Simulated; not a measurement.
**CH5GaN2Si: single points with varied inputs**

How do the results and run time of CH5GaN2Si respond when the settings are drawn wide?

Program: an electronic-structure code, Gaussian basis. Level of theory: the settings change from run to run. These are calculated values, not measurements.

### Step 1. The relaxed structure

An earlier PBE0-D4 in a triple-zeta def2 set relaxation fixed the geometry.

SMILES `N=C=N[SiH2][GaH2]`, 10 atoms, charge 0, spin multiplicity 1.

Atoms are counted from 1 here; the program's logs count them from 0.

Bond lengths: N1–C2 1.218 Å, N1–H6 1.007 Å, C2–N3 1.204 Å, N3–Si4 1.728 Å, Si4–Ga5 2.420 Å, Si4–H7 1.489 Å, Si4–H8 1.490 Å, Ga5–H9 1.573 Å, Ga5–H10 1.573 Å. Angles: C2–N1–H6 121.9°, N1–C2–N3 172.7°, C2–N3–Si4 143.3°, N3–Si4–Ga5 113.9°, N3–Si4–H7 106.9°, N3–Si4–H8 107.4°, Ga5–Si4–H7 110.2°, Ga5–Si4–H8 111.2°, H7–Si4–H8 106.9°, Si4–Ga5–H9 120.3°, Si4–Ga5–H10 121.2°, H9–Ga5–H10 118.4°.

### Step 2. B3LYP5/def2-TZVP

Options: atoms shaken by 0.15 Å, density fitting with def2-universal-jkfit, high accuracy, the search for lower states set to off.

The input, in.yaml:

```yaml
crystal:
  periodic: [false, false, false]
  atoms:
    - {symbol: N, position_ang: [1.088011, 0.623749, 2.654289]}
    - {symbol: C, position_ang: [0.795837, -0.139832, 1.586157]}
    - {symbol: N, position_ang: [0.579551, -0.715769, 0.860405]}
    - {symbol: Si, position_ang: [0.049967, -0.847715, -0.574019]}
    - {symbol: Ga, position_ang: [-1.121403, 0.455992, -1.619532]}
    - {symbol: H, position_ang: [1.763261, 1.341420, 2.838109]}
    - {symbol: H, position_ang: [0.679616, -1.872001, -1.276688]}
    - {symbol: H, position_ang: [-1.389805, -2.229032, -0.401693]}
    - {symbol: H, position_ang: [-1.879243, 0.491774, -3.080842]}
    - {symbol: H, position_ang: [-0.396488, 2.506958, -1.437156]}
basis:
  gaussian: {orbitals: def2-TZVP, fitting: {mean_field: def2-universal-jkfit}}
hamiltonian: {xc: {name: B3LYP5}}
accuracy: high
scf: {lower_state_search: off}
output: {forces: true}
```

The run is started by

```bash
$ dft run in.yaml --threads 2 --pin off --events-out ev --progress --plain --max-ram 32768MiB --backend cpu
```

The program printed (excerpt; [...] marks lines left out):

```text
Functional definition: B3LYP5
  name "B3LYP5"
  cite "Stephens, Devlin, Chabalowski & Frisch, J. Phys. Chem. 98, 11623 (1994) doi:10.1021/j100096a001"
  cite "Becke, Phys. Rev. A 38, 3098 (1988) doi:10.1103/PhysRevA.38.3098"
  cite "Lee, Yang & Parr, Phys. Rev. B 37, 785 (1988) doi:10.1103/PhysRevB.37.785"
  cite "Vosko, Wilk & Nusair, Can. J. Phys. 58, 1200 (1980) doi:10.1139/p80-159"
[...]
713 factors; integrals over basis functions are off by at most 9.5e-1 eV
[...]
mean field -64339.83550355 eV, -2364.4453436485 hartree, gradient 7.3e-8 eV, S^2 0.000000; 0 other end points of the search recorded, 0 dependent functions left out
[...]
reference -64339.83555207 eV, -2364.4453454317 hartree; 35, 35 occupied and 173, 173 virtual orbitals, 713 factors
Total energy: -64339.83555207 eV, -2364.4453454317 hartree
Atom 0 at     1.088011     0.623749     2.654289 Å, force    -2.732965    -4.216595    -3.815518 eV/Å
Atom 1 at     0.795837    -0.139832     1.586157 Å, force    15.641083    36.618098    46.537003 eV/Å
Atom 2 at     0.579551    -0.715769     0.860405 Å, force   -10.084207   -30.351916   -33.904686 eV/Å
Atom 3 at     0.049967    -0.847715    -0.574019 Å, force    -3.066402    -6.845329    -3.544628 eV/Å
Atom 4 at    -1.121403     0.455992    -1.619532 Å, force    -2.103320     6.542943    -4.239589 eV/Å
Atom 5 at     1.763261     1.341420     2.838109 Å, force     0.276434    -0.156251    -0.963161 eV/Å
Atom 6 at     0.679616    -1.872001    -1.276688 Å, force     1.329749    -1.025522    -1.198315 eV/Å
Atom 7 at    -1.389805    -2.229032    -0.401693 Å, force     1.502493     1.950628    -0.098990 eV/Å
Atom 8 at    -1.879243     0.491774    -3.080842 Å, force     0.240856    -0.338840     1.160853 eV/Å
Atom 9 at    -0.396488     2.506958    -1.437156 Å, force    -1.003720    -2.177215     0.067031 eV/Å
Dipole moment:     0.148376    -0.286519    -0.359739 e Å
Checks for a lower state left out: stability, starts, cluster_reference, orbital_swaps, neighbouring_geometries, increment
```

Wall time 5.5 s (2 threads of AMD EPYC 7R13, shared host).

Largest force 61.247 eV/Å, dipole 2.32 D.

### Step 3. SVWN5/def2-TZVP

This run has atoms shaken by 0.15 Å, finite nuclei, high accuracy.

The input, in.yaml:

```yaml
crystal:
  periodic: [false, false, false]
  atoms:
    - {symbol: N, position_ang: [0.891341, 0.673366, 2.550626]}
    - {symbol: C, position_ang: [0.965181, -0.173999, 1.679967]}
    - {symbol: N, position_ang: [0.872909, -0.582838, 0.877680]}
    - {symbol: Si, position_ang: [-0.296841, -1.172255, -0.635738]}
    - {symbol: Ga, position_ang: [-1.045847, 0.615496, -1.486598]}
    - {symbol: H, position_ang: [1.307448, 1.553212, 2.626262]}
    - {symbol: H, position_ang: [0.722078, -2.106129, -1.517143]}
    - {symbol: H, position_ang: [-1.207154, -1.838719, -0.296961]}
    - {symbol: H, position_ang: [-1.895849, 0.580873, -2.689266]}
    - {symbol: H, position_ang: [-0.512956, 2.138269, -1.527198]}
basis:
  gaussian: {orbitals: def2-TZVP, nuclear_model: gaussian}
hamiltonian: {xc: {name: SVWN5}}
accuracy: high
output: {forces: true}
```

Launched as before.

The program printed (excerpt; [...] marks lines left out):

```text
Functional definition: SVWN5
  name "SVWN5"
  cite "Dirac, Proc. Camb. Phil. Soc. 26, 376 (1930) doi:10.1017/S0305004100016108"
  cite "Slater, Phys. Rev. 81, 385 (1951) doi:10.1103/PhysRev.81.385"
  cite "Vosko, Wilk & Nusair, Can. J. Phys. 58, 1200 (1980) doi:10.1139/p80-159"
[...]
3600 factors; integrals over basis functions are off by at most 2.9e-8 eV
[...]
mean field -64195.85124116 eV, -2359.1540196018 hartree, gradient 3.8e-8 eV, S^2 0.000000; 2 other end points of the search recorded, 0 dependent functions left out
[...]
reference -64195.85124545 eV, -2359.1540197596 hartree; 35, 35 occupied and 173, 173 virtual orbitals, 3600 factors
Total energy: -64195.85124545 eV, -2359.1540197596 hartree
Atom 0 at     0.891341     0.673366     2.550626 Å, force    -0.765489    -0.513741     4.077707 eV/Å
Atom 1 at     0.965181    -0.173999     1.679967 Å, force     7.011145    36.179107    61.987217 eV/Å
Atom 2 at     0.872909    -0.582838     0.877680 Å, force    -9.378180   -38.091147   -68.097680 eV/Å
Atom 3 at    -0.296841    -1.172255    -0.635738 Å, force    12.784805     3.798333    -0.524911 eV/Å
Atom 4 at    -1.045847     0.615496    -1.486598 Å, force     0.461280     3.817376    -1.250773 eV/Å
Atom 5 at     1.307448     1.553212     2.626262 Å, force     0.959537     1.204147    -0.136968 eV/Å
Atom 6 at     0.722078    -2.106129    -1.517143 Å, force    -1.163206     1.164152     0.795056 eV/Å
Atom 7 at    -1.207154    -1.838719    -0.296961 Å, force    -8.464691    -6.657959     3.809979 eV/Å
Atom 8 at    -1.895849     0.580873    -2.689266 Å, force    -1.311628    -0.346326    -1.224014 eV/Å
Atom 9 at    -0.512956     2.138269    -1.527198 Å, force    -0.133572    -0.553941     0.564385 eV/Å
Dipole moment:    -0.271886    -0.271259    -0.722898 e Å
```

Run time: 15 s. Hardware: 2 threads of AMD EPYC 7R13, shared host; peak memory 1 GiB.

Largest force 78.589 eV/Å, dipole 3.93 D.

### Step 4. r2SCAN/ANO-RCC-VTZP

Set apart from the defaults: atoms shaken by 0.08 Å, finite nuclei, D4 dispersion.

The input, in.yaml:

```yaml
crystal:
  periodic: [false, false, false]
  atoms:
    - {symbol: N, position_ang: [0.955244, 0.786395, 2.714505]}
    - {symbol: C, position_ang: [0.952120, -0.011246, 1.689403]}
    - {symbol: N, position_ang: [0.752912, -0.911698, 0.867208]}
    - {symbol: Si, position_ang: [-0.181796, -1.152400, -0.627492]}
    - {symbol: Ga, position_ang: [-0.780767, 0.672660, -1.660019]}
    - {symbol: H, position_ang: [1.694628, 1.608199, 2.799184]}
    - {symbol: H, position_ang: [0.809391, -1.786832, -1.349137]}
    - {symbol: H, position_ang: [-1.280211, -2.086266, -0.125394]}
    - {symbol: H, position_ang: [-1.817487, 0.655943, -3.207431]}
    - {symbol: H, position_ang: [-0.434031, 2.198046, -1.151868]}
basis:
  gaussian: {orbitals: ANO-RCC-VTZP, nuclear_model: gaussian}
hamiltonian: {xc: {name: r2SCAN}, dispersion: d4}
output: {forces: true}
```

Same command.

The program printed (excerpt; [...] marks lines left out):

```text
Functional definition: r2SCAN
  name "r2SCAN"
  cite "Furness, Kaplan, Ning, Perdew & Sun, J. Phys. Chem. Lett. 11, 8208 (2020) doi:10.1021/acs.jpclett.0c02405"
  cite "Furness, Kaplan, Ning, Perdew & Sun, J. Phys. Chem. Lett. 11, 9248 (2020) doi:10.1021/acs.jpclett.0c03077"
  parent r2scan
[...]
1745 factors; their error is unknown
[...]
mean field -64887.03128709 eV, -2384.5544177910 hartree, gradient 2.1e-5 eV, S^2 0.000000; 0 other end points of the search recorded, 0 dependent functions left out
[...]
reference -64887.03131094 eV, -2384.5544186675 hartree; 35, 35 occupied and 202, 202 virtual orbitals, 1745 factors
Total energy: -64887.09048507 eV, -2384.5565932767 hartree
Relativity: scalar
Atom 0 at     0.955244     0.786395     2.714505 Å, force     1.843179    -0.550866    -2.984599 eV/Å
Atom 1 at     0.952120    -0.011246     1.689403 Å, force    -0.537698     1.405163     2.052381 eV/Å
Atom 2 at     0.752912    -0.911698     0.867208 Å, force     0.278505     1.962539     1.344573 eV/Å
Atom 3 at    -0.181796    -1.152400    -0.627492 Å, force    -0.426924    -1.526688     3.625239 eV/Å
Atom 4 at    -0.780767     0.672660    -1.660019 Å, force    -2.031980     3.349898    -2.686310 eV/Å
Atom 5 at     1.694628     1.608199     2.799184 Å, force    -1.944988    -2.549130    -0.630450 eV/Å
Atom 6 at     0.809391    -1.786832    -1.349137 Å, force     1.316180    -1.349256    -1.642030 eV/Å
Atom 7 at    -1.280211    -2.086266    -0.125394 Å, force     0.342727     0.345751    -0.586142 eV/Å
Atom 8 at    -1.817487     0.655943    -3.207431 Å, force     1.336997    -0.038584     1.896474 eV/Å
Atom 9 at    -0.434031     2.198046    -1.151868 Å, force    -0.175998    -1.048827    -0.389136 eV/Å
Dipole moment:     0.146752     0.066301    -0.231568 e Å
```

Run time: 16 s. Hardware: 2 threads of AMD EPYC 7R13, shared host.

Largest force 4.750 eV/Å, dipole 1.35 D.

### Step 5. BCCD(T)/aug-cc-pVDZ

This run has atoms shaken by 0.03 Å, a point charge of 2.00 e beside it.

The input, in.yaml:

```yaml
crystal:
  periodic: [false, false, false]
  atoms:
    - {symbol: N, position_ang: [0.934607, 0.799373, 2.698021]}
    - {symbol: C, position_ang: [0.853204, 0.002864, 1.759452]}
    - {symbol: N, position_ang: [0.673132, -0.789310, 0.946146]}
    - {symbol: Si, position_ang: [-0.221666, -1.102488, -0.552173]}
    - {symbol: Ga, position_ang: [-0.925332, 0.761915, -1.677224]}
    - {symbol: H, position_ang: [1.608114, 1.462930, 2.721159]}
    - {symbol: H, position_ang: [0.799389, -1.931416, -1.400983]}
    - {symbol: H, position_ang: [-1.298528, -2.085156, -0.161453]}
    - {symbol: H, position_ang: [-1.888910, 0.648562, -3.001787]}
    - {symbol: H, position_ang: [-0.539963, 2.306800, -1.286391]}
basis:
  gaussian: {orbitals: aug-cc-pVDZ, point_charges: [{charge: 2.00, position_ang: [4.178, -0.666, 0.996]}]}
hamiltonian: {xc: {name: HF}}
correlation: {method: bccd_t}
```

The run is started by

```bash
$ dft run in.yaml --threads 2 --pin off --events-out ev --progress --plain --max-ram 32768MiB --backend cuda --devices 0, --max-vram 18GiB
```

The program printed (excerpt; [...] marks lines left out):

```text
Functional definition: HF
  name "HF"
  cite "Fock, Z. Phys. 61, 126 (1930) doi:10.1007/BF01340294"
  parent pbe
[...]
1804 factors; integrals over basis functions are off by at most 5.9e-4 eV
[...]
mean field -64269.62461972 eV, -2361.8651412587 hartree, gradient 3.1e-6 eV, S^2 0.000000; 6 other end points of the search recorded, 0 dependent functions left out; unrestricted orbitals would lower it
[...]
determinant -64269.62461972 eV, -2361.8651412587 hartree, with singles and doubles -64289.45779387 eV, -2362.5939969650 hartree
determinant -64269.47967894 eV, -2361.8598147830 hartree, with singles and doubles -64289.31669353 eV, -2362.5888116232 hartree
determinant -64269.25763865 eV, -2361.8516549531 hartree, with singles and doubles -64288.48786420 eV, -2362.5583527070 hartree
determinant -64269.62461972 eV, -2361.8651412587 hartree, with singles and doubles -64289.46720005 eV, -2362.5943426357 hartree
determinant -64269.47967894 eV, -2361.8598147830 hartree, with singles and doubles -64289.32688726 eV, -2362.5891862359 hartree
[...]
unrestricted determinant -64271.97314618 eV, -2361.9514480139 hartree, S^2 1.1512
17 core orbitals not correlated: weight in the atoms' cores, before any rotation towards them, 1.000 or more for the frozen orbitals, at most 0.000 for the correlated occupied ones
reference -64269.62461972 eV, -2361.8651412587 hartree; 18, 18 occupied and 142, 142 virtual orbitals, 1804 factors
second order -18.66282190 eV of doubles, -0.00000000 eV of singles
cycle   1  -19.50852590 eV  change    3.3e-1 eV  update   2.2e-1
[...]
cycle  16  -19.79178087 eV  change   -1.6e-5 eV  update   2.1e-5
perturbative correction -1.41007584 eV, -0.0518193314 hartree
WARN: these amplitudes may be one of several solutions (largest doubles amplitude 0.37, level shift 0.52 eV)
Total energy: -64290.82647644 eV, -2362.6442951217 hartree
```

Run time: 20 s. Hardware: 1 × H100 (card shared with other runs) with 2 threads of AMD EPYC 7R13, shared host; peak host memory 1.1 GiB.

[end of part 1 of 2]
